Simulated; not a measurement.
# CH6AlBSi: one molecule under many settings

How do the results and run time of CH6AlBSi respond when the settings are drawn wide?

Method: the settings change from run to run; program: unnamed code, Gaussian basis.

### 1 The molecule

An earlier PBE0-D4 in a triple-zeta def2 set relaxation fixed the geometry.

SMILES `C[SiH]1[BH][AlH]1`, 10 atoms, charge 0, spin multiplicity 1.

Atoms are counted from 1 here; the program's logs count them from 0.

Bond lengths: C1–Si2 1.907 Å, C1–H5 1.092 Å, C1–H6 1.094 Å, C1–H7 1.103 Å, Si2–B3 1.857 Å, Si2–Al4 2.607 Å, Si2–H8 1.493 Å, B3–Al4 1.977 Å, B3–H9 1.188 Å, Al4–H10 1.588 Å. Angles: Si2–C1–H5 110.9°, Si2–C1–H6 108.5°, Si2–C1–H7 117.9°, H5–C1–H6 108.4°, H5–C1–H7 106.5°, H6–C1–H7 104.3°, C1–Si2–B3 118.6°, C1–Si2–Al4 74.4°, C1–Si2–H8 106.6°, B3–Si2–Al4 49.1°, B3–Si2–H8 134.6°, Al4–Si2–H8 163.8°, Si2–B3–Al4 85.6°, Si2–B3–H9 133.1°, Al4–B3–H9 132.9°, Si2–Al4–B3 45.2°, Si2–Al4–H10 134.1°, B3–Al4–H10 177.9°.

Coordinates:

```mol
CH6AlBSi
  3D, bonds by distance, orders not assigned

 10 10  0  0  0  0  0  0  0  0999 V2000
   -0.9690    0.4789   -0.7642 C   0  0
   -0.5106   -0.8565    0.5169 Si  0  0
    0.9916   -0.5933    1.5763 B   0  0
    1.6926    0.4594    0.0571 Al  0  0
   -1.2561    0.0248   -1.7150 H   0  0
   -1.8221    1.0470   -0.3823 H   0  0
   -0.2138    1.2474   -1.0001 H   0  0
   -1.6086   -1.8672    0.4892 H   0  0
    1.5165   -1.2480    2.4177 H   0  0
    2.2624    1.2564   -1.1926 H   0  0
  1  2  8  0
  2  3  8  0
  3  4  8  0
  1  5  8  0
  1  6  8  0
  1  7  8  0
  2  8  8  0
  3  9  8  0
  4 10  8  0
  2  4  8  0
M  END
```

### 2 RPA/6-31G

This run has atoms shaken by 0.15 Å, finite nuclei, the search for lower states set to light.

The input, in.yaml:

```yaml
crystal:
  periodic: [false, false, false]
  atoms:
    - {symbol: C, position_ang: [-0.878706, 0.680001, -0.678011]}
    - {symbol: Si, position_ang: [-0.458103, -0.595576, 0.618983]}
    - {symbol: B, position_ang: [1.005055, -0.480637, 1.674625]}
    - {symbol: Al, position_ang: [1.911679, 0.567268, 0.117907]}
    - {symbol: H, position_ang: [-1.334607, 0.016356, -1.573052]}
    - {symbol: H, position_ang: [-1.797967, 1.015922, -0.220967]}
    - {symbol: H, position_ang: [-0.218807, 1.215690, -0.832003]}
    - {symbol: H, position_ang: [-1.777184, -1.982717, 0.474559]}
    - {symbol: H, position_ang: [1.559640, -1.282651, 2.395930]}
    - {symbol: H, position_ang: [2.290000, 1.267165, -1.020586]}
basis:
  gaussian: {orbitals: 6-31G, nuclear_model: gaussian}
hamiltonian: {xc: {name: PBE}}
correlation: {method: rpa}
scf: {lower_state_search: light}
```

Run with:

```sh
dft run in.yaml --threads 2 --pin off --events-out ev --progress --plain --max-ram 4352MiB
```

The program printed:

```text
Functional definition: PBE
  name "PBE"
  cite "Perdew, Burke & Ernzerhof, Phys. Rev. Lett. 77, 3865 (1996) doi:10.1103/PhysRevLett.77.3865"
  parent pbe
  parameter kappa = 0.804
  parameter beta = 0.06672455060314922
  exchange = pbe_x(kappa = kappa, mu = beta*pi^2/3)
  correlation = pbe_c(beta = beta)
723 factors; integrals over basis functions are off by at most 2.1e-4 eV
mean field evaluation 1: about -16254.7380 eV, gradient 6.5e1 eV
mean field evaluation 2: about -16254.7195 eV, gradient 6.5e1 eV
mean field evaluation 4: about -16262.6064 eV, gradient 2.9e1 eV
mean field evaluation 8: about -16267.3718 eV, gradient 4.7e-1 eV
mean field evaluation 16: about -16267.3714 eV, gradient 3.3e-5 eV
mean field evaluation 32: about -16238.6273 eV, gradient 4.2e1 eV
mean field -16267.37137888 eV, -597.8148717533 hartree, gradient 4.9e-6 eV, S^2 0.000000; 0 other end points of the search recorded, 0 dependent functions left out
12 core orbitals not correlated: weight in the atoms' cores, before any rotation towards them, 1.000 or more for the frozen orbitals, at most 0.000 for the correlated occupied ones
reference -16232.36977614 eV, -596.5285865777 hartree; 10, 10 occupied and 34, 34 virtual orbitals, 723 factors
Total energy: -16245.21785943 eV, -597.0007449297 hartree
```

Run time: 1.7 s. Hardware: 2 threads of Arm Neoverse V1, shared host.

### 3 B2GP-PLYP/STO-3G

Options: charge +1, multiplicity 2, a point charge of 0.50 e beside it, relativity set to none.

The input, in.yaml:

```yaml
crystal:
  periodic: [false, false, false]
  atoms:
    - {symbol: C, position_ang: [-0.968954, 0.478946, -0.764205]}
    - {symbol: Si, position_ang: [-0.510612, -0.856532, 0.516930]}
    - {symbol: B, position_ang: [0.991597, -0.593313, 1.576266]}
    - {symbol: Al, position_ang: [1.692604, 0.459405, 0.057077]}
    - {symbol: H, position_ang: [-1.256064, 0.024781, -1.715035]}
    - {symbol: H, position_ang: [-1.822068, 1.046973, -0.382322]}
    - {symbol: H, position_ang: [-0.213833, 1.247359, -1.000099]}
    - {symbol: H, position_ang: [-1.608631, -1.867201, 0.489177]}
    - {symbol: H, position_ang: [1.516491, -1.247970, 2.417739]}
    - {symbol: H, position_ang: [2.262372, 1.256352, -1.192628]}
basis:
  gaussian: {orbitals: STO-3G, point_charges: [{charge: 0.50, position_ang: [5.339, -0.428, 0.928]}]}
total_charge: 1
magnetization: {spin_polarized: true, initial_magnetization: 1}
hamiltonian: {xc: {name: B2GP-PLYP}, pseudopotentials: {relativity: none}}
```

The command is unchanged.

The program printed, shortened:

```text
Functional definition: B2GP-PLYP
  name "B2GP-PLYP"
  cite "Karton, Tarnopolsky, Lamère, Schatz & Martin, J. Phys. Chem. A 112, 12868 (2008) doi:10.1021/jp801805p"
  cite "Becke, Phys. Rev. A 38, 3098 (1988) doi:10.1103/PhysRevA.38.3098"
  cite "Lee, Yang & Parr, Phys. Rev. B 37, 785 (1988) doi:10.1103/PhysRevB.37.785"
[...]
408 factors; integrals over basis functions are off by at most 7.0e-5 eV
[...]
mean field -16068.88974101 eV, -590.5208060975 hartree, gradient 4.6e-6 eV, S^2 0.755474; 0 other end points of the search recorded, 0 dependent functions left out
12 core orbitals not correlated: weight in the atoms' cores, before any rotation towards them, 0.999 or more for the frozen orbitals, at most 0.000 for the correlated occupied ones
reference -16068.88983617 eV, -590.5208095944 hartree; 10, 9 occupied and 12, 13 virtual orbitals, 408 factors
second order -5.17437877 eV of doubles, -0.00000000 eV of singles
Total energy: -16070.75261252 eV, -590.5892653629 hartree
```

It took 1.4 s on 2 threads of Arm Neoverse V1, shared host.

⟨S²⟩ 0.755.

### 4 SPW92/pcseg-2

Set apart from the defaults: high accuracy.

in.yaml, as its differences from that of step 3:

```diff
@@ -14,5 +14,4 @@
 basis:
-  gaussian: {orbitals: STO-3G, point_charges: [{charge: 0.50, position_ang: [5.339, -0.428, 0.928]}]}
-total_charge: 1
-magnetization: {spin_polarized: true, initial_magnetization: 1}
-hamiltonian: {xc: {name: B2GP-PLYP}, pseudopotentials: {relativity: none}}
+  gaussian: {orbitals: pcseg-2}
+hamiltonian: {xc: {name: SPW92}}
+accuracy: high
```

The command is unchanged.

The program printed:

```text
Functional definition: SPW92
  name "SPW92"
  cite "Dirac, Proc. Camb. Phil. Soc. 26, 376 (1930) doi:10.1017/S0305004100016108"
  cite "Slater, Phys. Rev. 81, 385 (1951) doi:10.1103/PhysRev.81.385"
  cite "Perdew & Wang, Phys. Rev. B 45, 13244 (1992) doi:10.1103/PhysRevB.45.13244"
  exchange = slater_x
  correlation = pw_c
3878 factors; integrals over basis functions are off by at most 1.1e-8 eV
mean field evaluation 1: about -16186.4327 eV, gradient 8.4e1 eV
mean field evaluation 2: about -16115.8735 eV, gradient 1.3e2 eV
mean field evaluation 4: about -16204.3983 eV, gradient 2.4e1 eV
mean field evaluation 8: about -16206.2190 eV, gradient 2.7e-1 eV
mean field evaluation 16: about -16206.2059 eV, gradient 4.7e-4 eV
mean field -16206.20587478 eV, -595.5670809374 hartree, gradient 6.5e-8 eV, S^2 0.000000; 0 other end points of the search recorded, 0 dependent functions left out
reference -16206.20587933 eV, -595.5670811043 hartree; 22, 22 occupied and 190, 190 virtual orbitals, 3878 factors
Total energy: -16206.20587933 eV, -595.5670811043 hartree
```

Wall time 16 s (2 threads of Arm Neoverse V1, shared host); peak memory 1.1 GiB.

### 5 r2SCAN50/def2-SVPD

Set apart from the defaults: charge +1, multiplicity 2, restricted open-shell orbitals, atoms shaken by 0.03 Å, a grid of angular degree 11, D3(BJ) with three-body dispersion.

The input, in.yaml:

```yaml
crystal:
  periodic: [false, false, false]
  atoms:
    - {symbol: C, position_ang: [-0.990034, 0.458909, -0.757212]}
    - {symbol: Si, position_ang: [-0.538410, -0.849688, 0.537186]}
    - {symbol: B, position_ang: [0.980674, -0.571693, 1.584667]}
    - {symbol: Al, position_ang: [1.723327, 0.411911, 0.071956]}
    - {symbol: H, position_ang: [-1.190054, 0.043519, -1.767661]}
    - {symbol: H, position_ang: [-1.887673, 1.005744, -0.355657]}
    - {symbol: H, position_ang: [-0.202527, 1.287098, -0.977812]}
    - {symbol: H, position_ang: [-1.578228, -1.838717, 0.492913]}
    - {symbol: H, position_ang: [1.519296, -1.263170, 2.319265]}
    - {symbol: H, position_ang: [2.285003, 1.308263, -1.193936]}
basis:
  gaussian: {orbitals: def2-SVPD, final_grid: {core_spheres: 5, valence_spheres: 4, degree: 11}}
total_charge: 1
magnetization: {spin_polarized: false, initial_magnetization: 1}
hamiltonian: {xc: {name: r2SCAN50}, dispersion: d3bjatm}
output: {forces: true}
```

The command is unchanged.

The program printed, shortened:

```text
Functional definition: r2SCAN50
  name "r2SCAN50"
  cite "Bursch, Neugebauer, Ehlert & Grimme, J. Chem. Phys. 156, 134105 (2022) doi:10.1063/5.0086040"
  cite "Furness, Kaplan, Ning, Perdew & Sun, J. Phys. Chem. Lett. 11, 8208 (2020) doi:10.1021/acs.jpclett.0c02405"
  cite "Furness, Kaplan, Ning, Perdew & Sun, J. Phys. Chem. Lett. 11, 9248 (2020) doi:10.1021/acs.jpclett.0c03077"
  parent r2scan
[...]
1319 factors; integrals over basis functions are off by at most 1.1e-3 eV
[...]
mean field -16266.69354462 eV, -597.7899618038 hartree, gradient 4.1e-5 eV, S^2 0.750000; 2 other end points of the search recorded, 0 dependent functions left out
[...]
reference -16266.69355457 eV, -597.7899621694 hartree; 22, 21 occupied and 114, 115 virtual orbitals, 1319 factors
Total energy: -16266.77656801 eV, -597.7930128572 hartree
Atom 0 at    -0.990034     0.458909    -0.757212 Å, force     1.150869     1.209917    -0.249577 eV/Å
Atom 1 at    -0.538410    -0.849688     0.537186 Å, force    -1.357517     0.446588    -0.377656 eV/Å
Atom 2 at     0.980674    -0.571693     1.584667 Å, force    -0.272668    -0.131452    -0.147106 eV/Å
Atom 3 at     1.723327     0.411911     0.071956 Å, force     1.545155     1.952820    -1.932317 eV/Å
Atom 4 at    -1.190054     0.043519    -1.767661 Å, force    -0.184438     0.104342     0.688051 eV/Å
Atom 5 at    -1.887673     1.005744    -0.355657 Å, force     0.710980    -0.411998    -0.493458 eV/Å
Atom 6 at    -0.202527     1.287098    -0.977812 Å, force    -1.259104    -1.078193     0.489076 eV/Å
Atom 7 at    -1.578228    -1.838717     0.492913 Å, force    -0.439541    -0.772469     0.031389 eV/Å
Atom 8 at     1.519296    -1.263170     2.319265 Å, force     0.461693    -0.583017     1.083722 eV/Å
Atom 9 at     2.285003     1.308263    -1.193936 Å, force    -0.355428    -0.736538     0.907877 eV/Å
Dipole moment:     0.150596     0.138547    -0.170061 e Å
```

It took 8.5 s on 2 threads of Arm Neoverse V1, shared host.

Largest force 3.152 eV/Å.

### 6 wB97X/aug-pcseg-2

This run has density fitting with def2-universal-jkfit.

The input, in.yaml:

```yaml
crystal:
  periodic: [false, false, false]
  atoms:
    - {symbol: C, position_ang: [-0.968954, 0.478946, -0.764205]}
    - {symbol: Si, position_ang: [-0.510612, -0.856532, 0.516930]}
    - {symbol: B, position_ang: [0.991597, -0.593313, 1.576266]}
    - {symbol: Al, position_ang: [1.692604, 0.459405, 0.057077]}
    - {symbol: H, position_ang: [-1.256064, 0.024781, -1.715035]}
    - {symbol: H, position_ang: [-1.822068, 1.046973, -0.382322]}
    - {symbol: H, position_ang: [-0.213833, 1.247359, -1.000099]}
    - {symbol: H, position_ang: [-1.608631, -1.867201, 0.489177]}
    - {symbol: H, position_ang: [1.516491, -1.247970, 2.417739]}
    - {symbol: H, position_ang: [2.262372, 1.256352, -1.192628]}
basis:
  gaussian: {orbitals: aug-pcseg-2, fitting: {mean_field: def2-universal-jkfit}}
hamiltonian: {xc: {name: wB97X}}
```

Same command.

The program printed, shortened:

```text
Functional definition: wB97X
  name "wB97X"
  cite "Chai & Head-Gordon, J. Chem. Phys. 128, 084106 (2008) doi:10.1063/1.2834918"
  cite "Becke, J. Chem. Phys. 107, 8554 (1997) doi:10.1063/1.475007"
[...]
  # The coefficients of nought are those of the uniform gas.
[...]
      + exact_x_lr(omega)
[...]
      + integral(e_c_pw_opposite_spin*poly(b97_u_opposite, 1, cos1, cos2, cos3, cos4))
514 factors; integrals over basis functions are off by at most 1.3e0 eV
514 factors; integrals over basis functions are off by at most 1.2e-2 eV
[...]
mean field -16283.95700003 eV, -598.4243820887 hartree, gradient 1.4e-5 eV, S^2 0.000000; 0 other end points of the search recorded, 0 dependent functions left out
reference -16283.95694299 eV, -598.4243799926 hartree; 22, 22 occupied and 308, 308 virtual orbitals, 514 factors
Total energy: -16283.95694299 eV, -598.4243799926 hartree
```

It took 22 s on 2 threads of Arm Neoverse V1, shared host; peak memory 0.95 GiB.

(Part 1 of 2 ends here.)
